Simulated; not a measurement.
# SrO: ab initio molecular dynamics

This session takes SrO and sets out to follow short trajectories in a supercell.

Computed with an electronic-structure code (DFT PBEsol, scalar-relativistic, plane waves, PAW, unless a step's input says otherwise).

## (1) The structure to begin with

It takes space group Fm-3m (No. 225, cubic). The conventional cell has a = 5.140 Å, b = 5.140 Å, c = 5.140 Å, α = 90.00°, β = 90.00°, γ = 90.00°. Sr (site symmetry m-3m) has 6 O at 2.57 Å as nearest neighbours. O (site symmetry m-3m) is surrounded by 6 Sr at 2.57 Å.

Coordinates:

```cif
data_structure
_symmetry_space_group_name_H-M 'P 1'
_symmetry_Int_Tables_number 1
_cell_length_a 3.6342
_cell_length_b 3.6342
_cell_length_c 3.6342
_cell_angle_alpha 60.000
_cell_angle_beta 60.000
_cell_angle_gamma 60.000
_cell_volume 33.94
loop_
_atom_site_label
_atom_site_type_symbol
_atom_site_fract_x
_atom_site_fract_y
_atom_site_fract_z
_atom_site_occupancy
Sr1 Sr 0.00000 0.00000 0.00000 1
O1 O 0.50000 0.50000 0.50000 1
```

The structure comes from the Crystallography Open Database.

## (2) A first look at the start

The input, input.yaml:

```yaml
crystal:
  lattice:
    - [0.0, 2.5698, 2.5698]
    - [2.5698, 0.0, 2.5698]
    - [2.5698, 2.5698, 0.0]
  atoms:
    - { symbol: Sr, position: [0.0, 0.0, 0.0] }
    - { symbol: O, position: [0.5, 0.5, 0.5] }
basis:
  ecutwfc: 420
kpoints:
  mp_grid: { grid: [6, 6, 6] }
hamiltonian:
  xc: pbesol
scf:
  occupations: { method: gaussian, width: 0.1 }
output:
  forces: true
  stress: true
  eigenvalues: true
```

Run with:

```console
$ dft run input.yaml --threads 4 --pin off --max-ram 5120MiB --backend cpu --events-out ev --progress --plain --runs-dir out
```

What it wrote:

```text
[... 32 lines left out ...]
SCF 1 converged in 6 iterations: F = -4056.114497 eV  dr2 = 2.40e-10
SCF converged after 6 iterations
Free energy (F): -4056.114497 eV
Harris-Foulkes:  -4056.114497 eV  (|F-HF|=1.73e-10)
Internal energy: -4056.114497 eV  (E = F + TS)
E sigma→0 (E₀):  -4056.114497 eV
Fermi energy:    9.378639 eV
--- Per-component energies (eV) ---
  E_band       = -59.305023
  E_kinetic    = 421.936470
  E_local      = -862.342070  (includes V_loc(G=0)·N_el)
  E_nonlocal   = 251.798985
  E_hartree    = 231.840603
  E_xc         = -246.442807
  E_vxc        = -257.564334  (∫ρ·V_xc dr)
  E_paw        = -2796.401629  (= ΣΔE_a)
  E_vpaw       = -76.817592  (= ΣTr[D̂ρ^β])
  E_aug_tail   = 0.002409  (compensation charges beyond the density's cutoff)
  E_ewald      = -1056.676093
  E_core_change = 0.169635  (= ΣΔE_core)
  E_smearing   = -0.000000  (= −TS)
  E_closure    = -0.000000  (closes the sum)
  Σ components = -4056.114497   (vs F -4056.114497, Δ=0.00e0)
--- Forces (eV/Å), atoms counted from 1 ---
  atom   1  Sr    -0.00000000    -0.00000000     0.00000000
  atom   2  O      0.00000000    -0.00000000    -0.00000000
  max |Σ_I F_I| component: 2.64e-29 eV/Å
--- Stress (GPa, compression-positive) ---
       -0.922409       0.000000       0.000000
       -0.000000      -0.922409      -0.000000
        0.000000      -0.000000      -0.922409
  P = ⅓ Tr σ = -0.9224 GPa (-9.224 kbar)
--- Band table (eV; the first three rows and the last of 16) ---
  k-point 0: bands = ["-24.3836", "-7.1951", "-6.0351", "-6.0351", "-6.0351", "7.7776", "7.7776", "7.7776", "11.6367", "13.9914", "13.9914", "13.9914"]
  k-point 1: bands = ["-24.3483", "-7.7457", "-6.0564", "-6.0564", "-5.5719", "7.0389", "7.4520", "7.4520", "12.8052", "13.7539", "14.5269", "14.5269"]
  k-point 2: bands = ["-24.2768", "-8.4377", "-6.0983", "-6.0983", "-5.0557", "6.0019", "6.8943", "6.8943", "13.9274", "14.9284", "15.8376", "15.8376"]
  k-point 15: bands = ["-24.1976", "-7.7425", "-6.8853", "-6.5774", "-5.6519", "6.8946", "7.3378", "7.4529", "12.3666", "15.3043", "16.2691", "18.8655"]
```

Run time: 0.45 s. Hardware: 4 threads of Intel Xeon Platinum 8259CL at 2.50GHz (Skylake/Cascade Lake), shared host; peak memory 0.32 GiB.

The cell is taken as given, not relaxed at this level.

## (3) Reference: the perfect supercell

The input, input.yaml:

```yaml
crystal:
  lattice:
    - [-5.1396, 5.1396, 0.0]
    - [-5.1396, 0.0, 5.1396]
    - [0.0, 5.1396, 5.1396]
  atoms:
    - { symbol: Sr, position: [0.0, 0.0, 0.0] }
    - { symbol: Sr, position: [0.5, 0.0, 0.0] }
    - { symbol: Sr, position: [0.0, 0.5, 0.0] }
    - { symbol: Sr, position: [0.0, 0.0, 0.5] }
    - { symbol: Sr, position: [0.5, 0.5, 0.0] }
    - { symbol: Sr, position: [0.5, 0.0, 0.5] }
    - { symbol: Sr, position: [0.0, 0.5, 0.5] }
    - { symbol: Sr, position: [0.5, 0.5, 0.5] }
    - { symbol: O, position: [0.75, 0.75, 0.75] }
    - { symbol: O, position: [0.25, 0.75, 0.75] }
    - { symbol: O, position: [0.75, 0.25, 0.75] }
    - { symbol: O, position: [0.75, 0.75, 0.25] }
    - { symbol: O, position: [0.25, 0.25, 0.75] }
    - { symbol: O, position: [0.25, 0.75, 0.25] }
    - { symbol: O, position: [0.75, 0.25, 0.25] }
    - { symbol: O, position: [0.25, 0.25, 0.25] }
  symmetry: { detect: false }
basis:
  ecutwfc: 420
kpoints:
  mp_grid: { grid: [2, 2, 2], shift: [0.5, 0.5, 0.5] }
hamiltonian:
  xc: pbesol
scf:
  occupations: { method: gaussian, width: 0.1 }
output:
  forces: true
  stress: true
  eigenvalues: true
```

Run with:

```console
$ dft run input.yaml --threads 4 --pin off --max-ram 5120MiB --backend cpu --events-out ev --progress --plain --runs-dir out
```

What it wrote:

```text
Warning: RAYON_NUM_THREADS=4 ignored (pool sized by the plan → 4); use --threads N
Engine: dft, x86_64-unknown-linux-gnu
Pseudopotentials: kind: paw
Pseudopotential: Sr, paw, valence charge 10, recommended cutoff 420 eV (normal), Sr.paw
Pseudopotential: O, paw, valence charge 6, recommended cutoff 420 eV (normal), O.paw
Functional definition: PBEsol
  exchange = pbesol_x
  correlation = pbesol_c
Crystal: 16 atoms, lattice volume = 271.530 Å³
Basis set: ecut = 420 eV, 5209 PW (Γ), exchange–correlation on 100×100×100 points (8 copies of the dense FFT grid, shifted against one another)
Bands: 80, of which v1, the nominal top of the filled ones, is band 64 counted from 1 (63 counted from 0)
Symmetry: 1 space group operations
k-points: 4 of 8 (time reversal used)
Non-local potential: Sr, projectors of the file, l = 0: 3, l = 1: 2, l = 2: 2
Non-local potential: O, projectors of the file, l = 0: 2, l = 1: 2, l = 2: 1
PAW form: soft (Blöchl's): semilocal exchange-correlation on the pseudo side does not see the compensation charge
PAW frozen core: Sr, regenerated for the run's functional, and the local potential with it (the file was generated under x = pbe(κ = 0.804, μ = 0.2195149727645171), c = pbe(β = 0.06672455060314922))
PAW frozen core: O, regenerated for the run's functional, and the local potential with it (the file was generated under x = pbe(κ = 0.804, μ = 0.2195149727645171), c = pbe(β = 0.06672455060314922))
PAW one-centre angular grid: Sr, 110 points (default); XC on 64 Gauss nodes
PAW one-centre angular grid: O, 110 points (default); XC on 64 Gauss nodes
Initial density: superposition of atomic densities (neutral atoms: chi_scale 0, normalization atom), corrected by the library's trained network
Initial wavefunctions: pseudopotential atomic-orbital guess
Functional: x = pbesol(κ = 0.804, μ = 0.12345679012345678), c = pbesol(β = 0.046)
SCF iter   1: F=—  HF=-32449.043791 eV  |F-HF|=—  |Δ(HF+E_count)|=         —  Δρ=1.47e-2  dr2=5.62e-1  ethr=1.77e-3  ⟨swp⟩=15.2  Hψ=2000  notcnv=0
preconditioner: auto → Resta (q_TF=auto, 2.407 Å⁻¹)  ε∞=3.7  [insulator: Δε(μ)=3.677 eV  Ē_g=14.557 eV  σ=0.100 eV  W_gap=1.00  n_scr=58 (ndim 8)  ℏωp=23.8 eV  f_vac=0.000  D(μ)=0.00/eV (n_scr^D=0)  ε∞_Penn≈3.7]
SCF iter   2: F=—  HF=-32448.938153 eV  |F-HF|=—  |Δ(HF+E_count)|=   1.06e-1  Δρ=6.23e-3  dr2=6.89e-2  ethr=4.39e-4  ⟨swp⟩=2.8  Hψ=500  notcnv=0  defer=30
SCF iter   3: F=—  HF=-32448.922868 eV  |F-HF|=—  |Δ(HF+E_count)|=   1.53e-2  Δρ=1.05e-3  dr2=2.41e-3  ethr=5.38e-5  ⟨swp⟩=2.0  Hψ=411  notcnv=0  defer=7
automatic band count: iteration 3 solves 74 bands in place of 80: the levels show a gap, and the empty bands left out lie too high to hold charge; the band table lists the bands solved (type scf.n_extra_bands for more)
SCF iter   4: F=—  HF=-32448.922837 eV  |F-HF|=—  |Δ(HF+E_count)|=   3.12e-5  Δρ=1.91e-4  dr2=6.04e-5  ethr=1.89e-6  ⟨swp⟩=2.2  Hψ=544  notcnv=0  defer=7
SCF iter   5: F=—  HF=-32448.922559 eV  |F-HF|=—  |Δ(HF+E_count)|=   2.79e-4  Δρ=4.84e-5  dr2=7.67e-6  ethr=4.72e-8  ⟨swp⟩=2.8  Hψ=518  notcnv=0  defer=7
SCF iter   6: F=—  HF=-32448.922561 eV  |F-HF|=—  |Δ(HF+E_count)|=   2.86e-6  Δρ=1.46e-5  dr2=4.20e-7  ethr=5.99e-9  ⟨swp⟩=2.0  Hψ=420  notcnv=0  defer=7
SCF iter   7: F=—  HF=-32448.922562 eV  |F-HF|=—  |Δ(HF+E_count)|=   3.82e-7  Δρ=2.13e-5  dr2=1.07e-6  ethr=7.81e-11  ⟨swp⟩=11.5  Hψ=1398  notcnv=0
SCF iter   8: F=-32448.922562 eV  HF=-32448.922562 eV  |F-HF|=1.82e-11  |Δ(HF+E_count)|=   2.10e-7  Δρ=1.16e-6  dr2=1.99e-9  ethr=7.81e-11  ⟨swp⟩=3.0  Hψ=1175  notcnv=0
SCF 1 converged in 8 iterations: F = -32448.922562 eV  dr2 = 1.99e-9
SCF converged after 8 iterations
Free energy (F): -32448.922562 eV
Harris-Foulkes:  -32448.922562 eV  (|F-HF|=1.82e-11)
Internal energy: -32448.922562 eV  (E = F + TS)
E sigma→0 (E₀):  -32448.922562 eV
Fermi energy:    9.529205 eV
--- Per-component energies (eV) ---
  E_band       = -474.503093
  E_kinetic    = 3375.432071
  E_local      = -6898.637470  (includes V_loc(G=0)·N_el)
  E_nonlocal   = 2014.392573
  E_hartree    = 1854.660898
  E_xc         = -1971.533601
  E_vxc        = -2060.504183  (∫ρ·V_xc dr)
  E_paw        = -22371.204644  (= ΣΔE_a)
  E_vpaw       = -614.528402  (= ΣTr[D̂ρ^β])
  E_aug_tail   = 0.019270  (compensation charges beyond the density's cutoff)
  E_ewald      = -8453.408742
  E_core_change = 1.357083  (= ΣΔE_core)
  E_smearing   = -0.000000  (= −TS)
  E_closure    = -0.000000  (closes the sum)
  Σ components = -32448.922562   (vs F -32448.922562, Δ=0.00e0)
--- Forces (eV/Å), atoms counted from 1 ---
  atom   1  Sr     0.00000696     0.00000489     0.00000318
  atom   2  Sr     0.00000498     0.00000708    -0.00000340
  atom   3  Sr     0.00000345    -0.00000340     0.00000715
  atom   4  Sr     0.00000323    -0.00000323    -0.00000468
  atom   5  Sr    -0.00000334     0.00000302     0.00000486
  atom   6  Sr    -0.00000325     0.00000338    -0.00000695
  atom   7  Sr    -0.00000456    -0.00000705     0.00000341
  atom   8  Sr    -0.00000703    -0.00000486    -0.00000339
  atom   9  O     -0.00000009     0.00000006     0.00000012
  atom  10  O      0.00000002    -0.00000018    -0.00000012
  atom  11  O      0.00000005    -0.00000008    -0.00000019
  atom  12  O     -0.00000000    -0.00000011    -0.00000009
  atom  13  O     -0.00000005     0.00000003     0.00000002
  atom  14  O     -0.00000002     0.00000002     0.00000004
  atom  15  O     -0.00000006    -0.00000005     0.00000001
  atom  16  O     -0.00000001    -0.00000013    -0.00000026
  max |Σ_I F_I| component: 5.97e-7 eV/Å
--- Stress (GPa, compression-positive) ---
       -0.930887       0.023178       0.023178
        0.023178      -0.930886      -0.023178
        0.023178      -0.023178      -0.930886
  P = ⅓ Tr σ = -0.9309 GPa (-9.309 kbar)
--- Band table (eV) ---
  k-point 0: bands = ["-24.3628", "-24.2615", "-24.2342", "-24.2342", "-24.2342", "-24.2049", "-24.2049", "-24.2049", "-8.5824", "-8.5824", "-8.5824", "-8.5561", "-7.6697", "-7.6697", "-7.6697", "-7.5538", "-6.7732", "-6.7732", "-6.7732", "-6.3734", "-6.3734", "-6.3734", "-6.2333", "-6.2333", "-6.2333", "-6.1637", "-6.1637", "-6.1637", "-6.1064", "-6.1064", "-6.0534", "-6.0534", "-6.0534", "-6.0472", "-6.0472", "-5.7291", "-5.0351", "-5.0351", "-5.0351", "-4.9753", "5.8202", "5.8622", "5.8622", "5.8622", "6.7597", "6.7597", "6.7597", "6.7898", "6.7898", "6.7984", "6.7984", "6.7984", "7.1920", "7.1920", "7.1920", "7.3116", "7.4223", "7.4223", "7.4223", "7.5415", "7.5415", "7.5415", "7.5814", "7.5814", "11.4780", "11.4780", "11.4780", "12.3463", "13.8155", "14.0582", "14.0730", "14.0730", "14.0731", "14.2978"]
  k-point 1: bands = ["-24.3160", "-24.2821", "-24.2506", "-24.2356", "-24.2356", "-24.2161", "-24.2036", "-24.2036", "-8.3204", "-8.3204", "-8.3187", "-8.2784", "-8.0490", "-8.0033", "-8.0033", "-7.9624", "-6.7055", "-6.7055", "-6.5936", "-6.4781", "-6.4781", "-6.4145", "-6.4145", "-6.3199", "-6.2789", "-6.2479", "-6.2168", "-6.2168", "-6.2060", "-6.1438", "-6.1233", "-6.0679", "-5.6148", "-5.5126", "-5.5126", "-5.4013", "-5.2735", "-5.2552", "-5.2552", "-5.1602", "6.1745", "6.2278", "6.2278", "6.2436", "6.5057", "6.5120", "6.6697", "6.6697", "6.8528", "6.8528", "6.8622", "6.8758", "7.1912", "7.2114", "7.2114", "7.2675", "7.2675", "7.3006", "7.3006", "7.3217", "7.3760", "7.3933", "7.4864", "7.4954", "12.0165", "12.8899", "12.8899", "12.9837", "13.2850", "13.2850", "13.4414", "13.6242", "13.8901", "14.3627"]
  k-point 2: bands = ["-24.3160", "-24.2821", "-24.2506", "-24.2356", "-24.2356", "-24.2161", "-24.2036", "-24.2036", "-8.3204", "-8.3204", "-8.3187", "-8.2784", "-8.0490", "-8.0033", "-8.0033", "-7.9624", "-6.7055", "-6.7055", "-6.5936", "-6.4781", "-6.4781", "-6.4145", "-6.4145", "-6.3199", "-6.2789", "-6.2479", "-6.2168", "-6.2168", "-6.2060", "-6.1437", "-6.1233", "-6.0679", "-5.6148", "-5.5126", "-5.5126", "-5.4013", "-5.2735", "-5.2552", "-5.2552", "-5.1602", "6.1745", "6.2278", "6.2278", "6.2436", "6.5057", "6.5120", "6.6697", "6.6697", "6.8528", "6.8528", "6.8622", "6.8758", "7.1912", "7.2114", "7.2114", "7.2675", "7.2675", "7.3006", "7.3006", "7.3217", "7.3760", "7.3933", "7.4864", "7.4954", "12.0165", "12.8899", "12.8899", "12.9837", "13.2850", "13.2850", "13.4414", "13.6242", "13.8901", "14.3627"]
  k-point 3: bands = ["-24.3160", "-24.2821", "-24.2506", "-24.2356", "-24.2356", "-24.2161", "-24.2036", "-24.2036", "-8.3204", "-8.3204", "-8.3187", "-8.2784", "-8.0490", "-8.0033", "-8.0033", "-7.9624", "-6.7055", "-6.7055", "-6.5936", "-6.4781", "-6.4781", "-6.4145", "-6.4145", "-6.3199", "-6.2789", "-6.2479", "-6.2168", "-6.2168", "-6.2060", "-6.1437", "-6.1233", "-6.0679", "-5.6148", "-5.5126", "-5.5126", "-5.4013", "-5.2735", "-5.2552", "-5.2552", "-5.1602", "6.1745", "6.2278", "6.2278", "6.2436", "6.5057", "6.5120", "6.6697", "6.6697", "6.8528", "6.8528", "6.8622", "6.8758", "7.1912", "7.2114", "7.2114", "7.2675", "7.2675", "7.3006", "7.3006", "7.3217", "7.3760", "7.3933", "7.4864", "7.4954", "12.0165", "12.8899", "12.8899", "12.9837", "13.2850", "13.2850", "13.4414", "13.6242", "13.8901", "14.3627"]
```

Run time: 3.3 s. Hardware: 4 threads of Intel Xeon Platinum 8259CL at 2.50GHz (Skylake/Cascade Lake), shared host; peak memory 0.7 GiB.

(Part 1 of 2 ends here.)
